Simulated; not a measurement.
# C2H15GeNSi3: one molecule under many settings, part 2 of 2

Gaussian basis; the settings change from run to run.

## (7) HSE06/def2-mTZVPP

This run has the search for lower states set to full.

Contents of in.yaml:

```yaml
crystal:
  periodic: [false, false, false]
  atoms:
    - {symbol: C, position_ang: [-0.606362, -2.416809, -1.426831]}
    - {symbol: Si, position_ang: [0.425251, -1.195837, -0.460465]}
    - {symbol: C, position_ang: [1.587034, -0.279085, -1.598437]}
    - {symbol: N, position_ang: [-0.592846, -0.071433, 0.392158]}
    - {symbol: Ge, position_ang: [-1.671788, -0.724090, 1.751611]}
    - {symbol: Si, position_ang: [-0.646231, 1.633607, 0.111814]}
    - {symbol: Si, position_ang: [1.091843, 2.789563, 1.184444]}
    - {symbol: H, position_ang: [0.031259, -3.146237, -1.934287]}
    - {symbol: H, position_ang: [-1.286610, -2.970654, -0.774414]}
    - {symbol: H, position_ang: [-1.207190, -1.903989, -2.182773]}
    - {symbol: H, position_ang: [1.228482, -1.961194, 0.539522]}
    - {symbol: H, position_ang: [2.207408, 0.440231, -1.058560]}
    - {symbol: H, position_ang: [2.257100, -0.996704, -2.080267]}
    - {symbol: H, position_ang: [1.048947, 0.255040, -2.385198]}
    - {symbol: H, position_ang: [-1.474709, 0.141249, 3.008495]}
    - {symbol: H, position_ang: [-3.147177, -0.676660, 1.316901]}
    - {symbol: H, position_ang: [-1.237144, -2.174489, 2.016769]}
    - {symbol: H, position_ang: [-0.625011, 1.946749, -1.345144]}
    - {symbol: H, position_ang: [-1.937658, 2.145770, 0.660283]}
    - {symbol: H, position_ang: [1.046845, 2.532415, 2.650759]}
    - {symbol: H, position_ang: [0.977417, 4.258101, 0.960144]}
    - {symbol: H, position_ang: [2.421939, 2.344655, 0.682277]}
basis:
  gaussian: {orbitals: def2-mTZVPP}
hamiltonian: {xc: {name: HSE06}}
scf: {lower_state_search: full}
```

On the command line:

```
dft run in.yaml --threads 4 --pin off --events-out ev --progress --plain --max-ram 46080MiB --backend cpu
```

The log of the run:

```text
Functional definition: HSE06
  name "HSE06"
  cite "Heyd, Scuseria & Ernzerhof, J. Chem. Phys. 118, 8207 (2003) doi:10.1063/1.1564060"
  cite "Krukau, Vydrov, Izmaylov & Scuseria, J. Chem. Phys. 125, 224106 (2006) doi:10.1063/1.2404663"
  cite "Heyd & Scuseria, J. Chem. Phys. 120, 7274 (2004) doi:10.1063/1.1668634"
  cite "Ernzerhof & Perdew, J. Chem. Phys. 109, 3313 (1998) doi:10.1063/1.476928"
  cite "Perdew, Burke & Ernzerhof, Phys. Rev. Lett. 77, 3865 (1996) doi:10.1103/PhysRevLett.77.3865"
  parent pbe
  parameter a = 0.25
  parameter omega = 0.11/bohr
  # The whole range is PBE's own exchange, as in plane waves. The composition of these papers is wPBEh.
  exchange = pbe_x - a*pbe_x_sr(omega) + a*exact_x_sr(omega)
  correlation = pbe_c
2555 factors; their error is unknown
204 factors; integrals over basis functions are off by at most 3.6e-7 eV
mean field evaluation 1: about -83924.8617 eV, gradient 8.7e1 eV
mean field evaluation 2: about -83894.6249 eV, gradient 1.3e2 eV
mean field evaluation 4: about -83940.1206 eV, gradient 9.0e0 eV
mean field evaluation 8: about -83940.2950 eV, gradient 4.8e-1 eV
mean field evaluation 16: about -83940.6786 eV, gradient 4.0e-4 eV
mean field -83940.67855327 eV, -3084.7630397973 hartree, gradient 2.1e-5 eV, S^2 0.000000; 0 other end points of the search recorded, 0 dependent functions left out
reference -83940.67861349 eV, -3084.7630420103 hartree; 54, 54 occupied and 200, 200 virtual orbitals, 2555 factors
Total energy: -83940.67861349 eV, -3084.7630420103 hartree
```

Wall time 11 s (4 threads of AMD EPYC 7R13, shared host); peak memory 1.3 GiB.

## (8) BLYP/cc-pVTZ-DK

This run has charge +1, multiplicity 2, D4 dispersion.

in.yaml: that of step 7 with these lines changed.

```diff
@@ -26,4 +26,6 @@
 basis:
-  gaussian: {orbitals: def2-mTZVPP}
-hamiltonian: {xc: {name: HSE06}}
-scf: {lower_state_search: full}
+  gaussian: {orbitals: cc-pVTZ-DK}
+total_charge: 1
+magnetization: {spin_polarized: true, initial_magnetization: 1}
+hamiltonian: {xc: {name: BLYP}, dispersion: d4}
+output: {forces: true}
```

On the command line:

```
dft run in.yaml --threads 4 --pin off --events-out ev --progress --plain --max-ram 46080MiB --backend cuda --devices 0, --max-vram 37GiB
```

The log of the run:

```text
Functional definition: BLYP
  name "BLYP"
  cite "Becke, Phys. Rev. A 38, 3098 (1988) doi:10.1103/PhysRevA.38.3098"
  cite "Lee, Yang & Parr, Phys. Rev. B 37, 785 (1988) doi:10.1103/PhysRevB.37.785"
  parameter beta = 0.0042
  parameter a = 0.04918
  parameter b = 0.132
  parameter c = 0.2533
  parameter d = 0.349
  exchange = b88_x(beta = beta)
  correlation = lyp_c(a = a, b = b, c = c, d = d)
2588 factors; their error is unknown
mean field evaluation 1: about -84563.3643 eV, gradient 9.4e1 eV
mean field evaluation 2: about -84266.1135 eV, gradient 1.9e2 eV
mean field evaluation 4: about -84597.1276 eV, gradient 2.3e1 eV
mean field evaluation 8: about -84600.5114 eV, gradient 3.2e0 eV
mean field evaluation 16: about -84600.4674 eV, gradient 2.1e-2 eV
mean field evaluation 32: about -84599.7682 eV, gradient 9.6e0 eV
mean field -84600.46739974 eV, -3109.0098326839 hartree, gradient 2.7e-5 eV, S^2 0.753011; 4 other end points of the search recorded, 0 dependent functions left out
the calculation of the forces begins
reference -84600.46794064 eV, -3109.0098525618 hartree; 54, 53 occupied and 391, 392 virtual orbitals, 2588 factors
Total energy: -84601.81472376 eV, -3109.0593459286 hartree
Relativity: scalar
Atom 0 at    -0.606362    -2.416809    -1.426831 Å, force    -0.775541    -0.317772    -0.090925 eV/Å
Atom 1 at     0.425251    -1.195837    -0.460465 Å, force     1.655859    -0.773049    -0.970741 eV/Å
Atom 2 at     1.587034    -0.279085    -1.598437 Å, force    -0.089447     0.179710     0.050079 eV/Å
Atom 3 at    -0.592846    -0.071433     0.392158 Å, force     0.049986     0.408736    -0.028445 eV/Å
Atom 4 at    -1.671788    -0.724090     1.751611 Å, force    -1.111093    -0.994035     1.609232 eV/Å
Atom 5 at    -0.646231     1.633607     0.111814 Å, force    -1.031795     1.001130    -0.738174 eV/Å
Atom 6 at     1.091843     2.789563     1.184444 Å, force     1.226368     0.540612     0.733266 eV/Å
Atom 7 at     0.031259    -3.146237    -1.934287 Å, force     0.254137     0.052247     0.052666 eV/Å
Atom 8 at    -1.286610    -2.970654    -0.774414 Å, force    -0.062418    -0.067204     0.063606 eV/Å
Atom 9 at    -1.207190    -1.903989    -2.182773 Å, force    -0.026186     0.113422    -0.066655 eV/Å
Atom 10 at     1.228482    -1.961194     0.539522 Å, force    -0.179452     0.058378     0.265381 eV/Å
Atom 11 at     2.207408     0.440231    -1.058560 Å, force     0.114183     0.075606     0.028801 eV/Å
Atom 12 at     2.257100    -0.996704    -2.080267 Å, force     0.051693    -0.087674    -0.034165 eV/Å
Atom 13 at     1.048947     0.255040    -2.385198 Å, force    -0.012277     0.056337    -0.139369 eV/Å
Atom 14 at    -1.474709     0.141249     3.008495 Å, force     0.099954     0.114220    -0.161218 eV/Å
Atom 15 at    -3.147177    -0.676660     1.316901 Å, force     0.122073     0.130653    -0.186905 eV/Å
Atom 16 at    -1.237144    -2.174489     2.016769 Å, force     0.076804     0.117354    -0.120948 eV/Å
Atom 17 at    -0.625011     1.946749    -1.345144 Å, force     0.238698    -0.117973    -0.012626 eV/Å
Atom 18 at    -1.937658     2.145770     0.660283 Å, force     0.103584    -0.065515     0.157904 eV/Å
Atom 19 at     1.046845     2.532415     2.650759 Å, force    -0.234466    -0.176849    -0.043366 eV/Å
Atom 20 at     0.977417     4.258101     0.960144 Å, force    -0.323555    -0.084237    -0.215920 eV/Å
Atom 21 at     2.421939     2.344655     0.682277 Å, force    -0.147110    -0.164098    -0.151480 eV/Å
Dipole moment:     0.088396     0.147372    -0.218516 e Å
```

It took 16 s on 1 × H100 (card shared with other runs) with 4 threads of AMD EPYC 7R13, shared host; peak host memory 1.3 GiB.

Largest force 2.194 eV/Å, ⟨S²⟩ 0.753.

## (9) wPBEh/6-31G

Set apart from the defaults: atoms shaken by 0.03 Å.

Contents of in.yaml:

```yaml
crystal:
  periodic: [false, false, false]
  atoms:
    - {symbol: C, position_ang: [-0.607647, -2.445688, -1.405569]}
    - {symbol: Si, position_ang: [0.448291, -1.239978, -0.468019]}
    - {symbol: C, position_ang: [1.526643, -0.256365, -1.596529]}
    - {symbol: N, position_ang: [-0.545008, -0.068244, 0.456950]}
    - {symbol: Ge, position_ang: [-1.653085, -0.747067, 1.702385]}
    - {symbol: Si, position_ang: [-0.628318, 1.593024, 0.111222]}
    - {symbol: Si, position_ang: [1.102283, 2.778745, 1.178671]}
    - {symbol: H, position_ang: [-0.010869, -3.169094, -1.929986]}
    - {symbol: H, position_ang: [-1.253565, -2.978707, -0.718883]}
    - {symbol: H, position_ang: [-1.211303, -1.898861, -2.188904]}
    - {symbol: H, position_ang: [1.234123, -1.974833, 0.557796]}
    - {symbol: H, position_ang: [2.154355, 0.429015, -1.061399]}
    - {symbol: H, position_ang: [2.248978, -1.014525, -2.079634]}
    - {symbol: H, position_ang: [1.061023, 0.250250, -2.362237]}
    - {symbol: H, position_ang: [-1.466621, 0.155190, 2.989100]}
    - {symbol: H, position_ang: [-3.171811, -0.652590, 1.284471]}
    - {symbol: H, position_ang: [-1.209236, -2.178747, 2.055851]}
    - {symbol: H, position_ang: [-0.603177, 1.927631, -1.307877]}
    - {symbol: H, position_ang: [-1.933887, 2.164134, 0.687564]}
    - {symbol: H, position_ang: [1.027710, 2.542888, 2.659434]}
    - {symbol: H, position_ang: [1.003320, 4.221561, 1.026819]}
    - {symbol: H, position_ang: [2.431431, 2.321479, 0.690441]}
basis:
  gaussian: {orbitals: 6-31G}
hamiltonian: {xc: {name: wPBEh}}
output: {forces: true}
```

On the command line:

```
dft run in.yaml --threads 4 --pin off --events-out ev --progress --plain --max-ram 46080MiB --backend cpu
```

The log of the run:

```text
Functional definition: wPBEh
  name "wPBEh"
  cite "Heyd, Scuseria & Ernzerhof, J. Chem. Phys. 118, 8207 (2003) doi:10.1063/1.1564060"
  cite "Krukau, Vydrov, Izmaylov & Scuseria, J. Chem. Phys. 125, 224106 (2006) doi:10.1063/1.2404663"
  cite "Heyd & Scuseria, J. Chem. Phys. 120, 7274 (2004) doi:10.1063/1.1668634"
  cite "Ernzerhof & Perdew, J. Chem. Phys. 109, 3313 (1998) doi:10.1063/1.476928"
  cite "Perdew, Burke & Ernzerhof, Phys. Rev. Lett. 77, 3865 (1996) doi:10.1103/PhysRevLett.77.3865"
  parent pbe
  parameter a = 0.25
  parameter omega = 0.11/bohr
  exchange = wpbe_x - a*pbe_x_sr(omega) + a*exact_x_sr(omega)
  correlation = pbe_c
1538 factors; integrals over basis functions are off by at most 3.7e-4 eV
199 factors; integrals over basis functions are off by at most 3.5e-7 eV
mean field evaluation 1: about -83912.8187 eV, gradient 7.7e1 eV
mean field evaluation 2: about -83888.8100 eV, gradient 1.2e2 eV
mean field evaluation 4: about -83925.5147 eV, gradient 6.4e0 eV
mean field evaluation 8: about -83925.8865 eV, gradient 3.3e-1 eV
mean field evaluation 16: about -83925.8869 eV, gradient 8.8e-5 eV
mean field -83925.88689397 eV, -3084.2194563442 hartree, gradient 1.9e-5 eV, S^2 0.000000; 0 other end points of the search recorded, 0 dependent functions left out
the calculation of the forces begins
reference -83925.88694567 eV, -3084.2194582441 hartree; 54, 54 occupied and 71, 71 virtual orbitals, 1538 factors
Total energy: -83925.88694567 eV, -3084.2194582441 hartree
Atom 0 at    -0.607647    -2.445688    -1.405569 Å, force    -0.971997     0.664230    -1.030499 eV/Å
Atom 1 at     0.448291    -1.239978    -0.468019 Å, force    -0.318904     0.646590     0.773308 eV/Å
Atom 2 at     1.526643    -0.256365    -1.596529 Å, force     2.843142    -2.547578     0.235171 eV/Å
Atom 3 at    -0.545008    -0.068244     0.456950 Å, force     0.171425    -2.069799    -0.588914 eV/Å
Atom 4 at    -1.653085    -0.747067     1.702385 Å, force    -0.789074     0.370788     1.425765 eV/Å
Atom 5 at    -0.628318     1.593024     0.111222 Å, force    -0.379942     2.348139     0.754268 eV/Å
Atom 6 at     1.102283     2.778745     1.178671 Å, force    -0.162695    -0.721155     0.351582 eV/Å
Atom 7 at    -0.010869    -3.169094    -1.929986 Å, force     0.472154    -0.541194    -0.313207 eV/Å
Atom 8 at    -1.253565    -2.978707    -0.718883 Å, force    -0.451693    -0.186638     0.054921 eV/Å
Atom 9 at    -1.211303    -1.898861    -2.188904 Å, force     0.364844    -0.570002     0.881843 eV/Å
Atom 10 at     1.234123    -1.974833     0.557796 Å, force     0.344577    -0.278245     0.154140 eV/Å
Atom 11 at     2.154355     0.429015    -1.061399 Å, force     0.429452     0.526661     0.453202 eV/Å
Atom 12 at     2.248978    -1.014525    -2.079634 Å, force    -0.899392     1.075908     0.500980 eV/Å
Atom 13 at     1.061023     0.250250    -2.362237 Å, force    -1.393244     1.177525    -1.879381 eV/Å
Atom 14 at    -1.466621     0.155190     2.989100 Å, force    -0.193632    -0.339375    -0.323041 eV/Å
Atom 15 at    -3.171811    -0.652590     1.284471 Å, force     0.449705    -0.173512     0.078945 eV/Å
Atom 16 at    -1.209236    -2.178747     2.055851 Å, force    -0.086732    -0.081493    -0.134972 eV/Å
Atom 17 at    -0.603177     1.927631    -1.307877 Å, force    -0.040001     0.089658    -0.957797 eV/Å
Atom 18 at    -1.933887     2.164134     0.687564 Å, force     0.268230    -0.210904    -0.196382 eV/Å
Atom 19 at     1.027710     2.542888     2.659434 Å, force     0.058818    -0.130418     0.093001 eV/Å
Atom 20 at     1.003320     4.221561     1.026819 Å, force    -0.050686     1.007545    -0.264840 eV/Å
Atom 21 at     2.431431     2.321479     0.690441 Å, force     0.335648    -0.056732    -0.068094 eV/Å
Dipole moment:    -0.007311    -0.280790    -0.332049 e Å
```

Run time: 9 s. Hardware: 4 threads of AMD EPYC 7R13, shared host; peak memory 1.3 GiB.

Largest force 3.825 eV/Å, dipole 2.09 D.

## (10) r2SCANh/aug-cc-pVTZ

This run has D3(BJ) with three-body dispersion.

Contents of in.yaml:

```yaml
crystal:
  periodic: [false, false, false]
  atoms:
    - {symbol: C, position_ang: [-0.606362, -2.416809, -1.426831]}
    - {symbol: Si, position_ang: [0.425251, -1.195837, -0.460465]}
    - {symbol: C, position_ang: [1.587034, -0.279085, -1.598437]}
    - {symbol: N, position_ang: [-0.592846, -0.071433, 0.392158]}
    - {symbol: Ge, position_ang: [-1.671788, -0.724090, 1.751611]}
    - {symbol: Si, position_ang: [-0.646231, 1.633607, 0.111814]}
    - {symbol: Si, position_ang: [1.091843, 2.789563, 1.184444]}
    - {symbol: H, position_ang: [0.031259, -3.146237, -1.934287]}
    - {symbol: H, position_ang: [-1.286610, -2.970654, -0.774414]}
    - {symbol: H, position_ang: [-1.207190, -1.903989, -2.182773]}
    - {symbol: H, position_ang: [1.228482, -1.961194, 0.539522]}
    - {symbol: H, position_ang: [2.207408, 0.440231, -1.058560]}
    - {symbol: H, position_ang: [2.257100, -0.996704, -2.080267]}
    - {symbol: H, position_ang: [1.048947, 0.255040, -2.385198]}
    - {symbol: H, position_ang: [-1.474709, 0.141249, 3.008495]}
    - {symbol: H, position_ang: [-3.147177, -0.676660, 1.316901]}
    - {symbol: H, position_ang: [-1.237144, -2.174489, 2.016769]}
    - {symbol: H, position_ang: [-0.625011, 1.946749, -1.345144]}
    - {symbol: H, position_ang: [-1.937658, 2.145770, 0.660283]}
    - {symbol: H, position_ang: [1.046845, 2.532415, 2.650759]}
    - {symbol: H, position_ang: [0.977417, 4.258101, 0.960144]}
    - {symbol: H, position_ang: [2.421939, 2.344655, 0.682277]}
basis:
  gaussian: {orbitals: aug-cc-pVTZ}
hamiltonian: {xc: {name: r2SCANh}, dispersion: d3bjatm}
```

On the command line:

```
dft run in.yaml --threads 4 --pin off --events-out ev --progress --plain --max-ram 46080MiB --backend cuda --devices 0, --max-vram 37GiB
```

The log of the run:

```text
Functional definition: r2SCANh
  name "r2SCANh"
  cite "Bursch, Neugebauer, Ehlert & Grimme, J. Chem. Phys. 156, 134105 (2022) doi:10.1063/5.0086040"
  cite "Furness, Kaplan, Ning, Perdew & Sun, J. Phys. Chem. Lett. 11, 8208 (2020) doi:10.1021/acs.jpclett.0c02405"
  cite "Furness, Kaplan, Ning, Perdew & Sun, J. Phys. Chem. Lett. 11, 9248 (2020) doi:10.1021/acs.jpclett.0c03077"
  parent r2scan
  parameter a = 0.1
  parameter k0 = 0.174
  parameter k1 = 0.065
  parameter a1 = 4.9479
  exchange = (1 - a)*r2scan_x(k0 = k0, k1 = k1, a1 = a1) + a*exact_x
  correlation = r2scan_c
3015 factors; their error is unknown
mean field evaluation 1: about -83940.3314 eV, gradient 9.7e1 eV
mean field evaluation 2: about -83901.0648 eV, gradient 1.5e2 eV
mean field evaluation 4: about -83959.7406 eV, gradient 1.1e1 eV
mean field evaluation 8: about -83960.0170 eV, gradient 3.2e-1 eV
mean field evaluation 16: about -83960.1199 eV, gradient 6.6e-4 eV
mean field -83960.11990245 eV, -3085.4774962016 hartree, gradient 1.9e-5 eV, S^2 0.000000; 0 other end points of the search recorded, 0 dependent functions left out
reference -83960.11993757 eV, -3085.4774974922 hartree; 54, 54 occupied and 638, 638 virtual orbitals, 3015 factors
Total energy: -83960.35286384 eV, -3085.4860573751 hartree
```

Wall time 9 s (1 × H100 (card shared with other runs) with 4 threads of AMD EPYC 7R13, shared host); peak host memory 1.3 GiB.

## (11) The runs in one table

```tsv
level	charge	multiplicity	geometry	functions	energy (eV)	time
CCSD(T)/6-31G	0	1	shaken	125	-83840.148	3.6 s
HSE06/STO-3G	0	1	shaken	75	-82954.715	1.3 s
BHLYP/cc-pVTZ	0	1	relaxed	445	-83963.254	17 s
CAM-B3LYP/aug-cc-pVTZ	0	1	relaxed, point charge	692	-83967.444	7.5 s
SVWN5/cc-pVTZ	0	1	relaxed	445	-83750.140	7 s
HSE06/def2-mTZVPP	0	1	relaxed	254	-83940.679	11 s
BLYP/cc-pVTZ-DK	1	2	relaxed	445	-84601.815	16 s
wPBEh/6-31G	0	1	shaken	125	-83925.887	9 s
r2SCANh/aug-cc-pVTZ	0	1	relaxed	692	-83960.353	9 s
```

## (12) What came out

What follows sums up all 2 parts.

| quantity | value |
| --- | --- |
| runs | 9 |
| quickest | HSE06/STO-3G, 1.3 s |
| slowest | BHLYP/cc-pVTZ, 17 s |
| spread of total energies, same state and geometry | 213.1 eV |

In words: BHLYP/cc-pVTZ took 13 times as long as HSE06/STO-3G. The jobs differ in tasks and options as well as level. The totals spread over 213 eV; they can't be compared across methods or bases. At the PBE0-D4/def2-TZVP geometry and in the same state, the sound runs without point charges leave forces up to 0.32 eV/Å (BHLYP/cc-pVTZ), against 3.8 eV/Å where the atoms were moved.
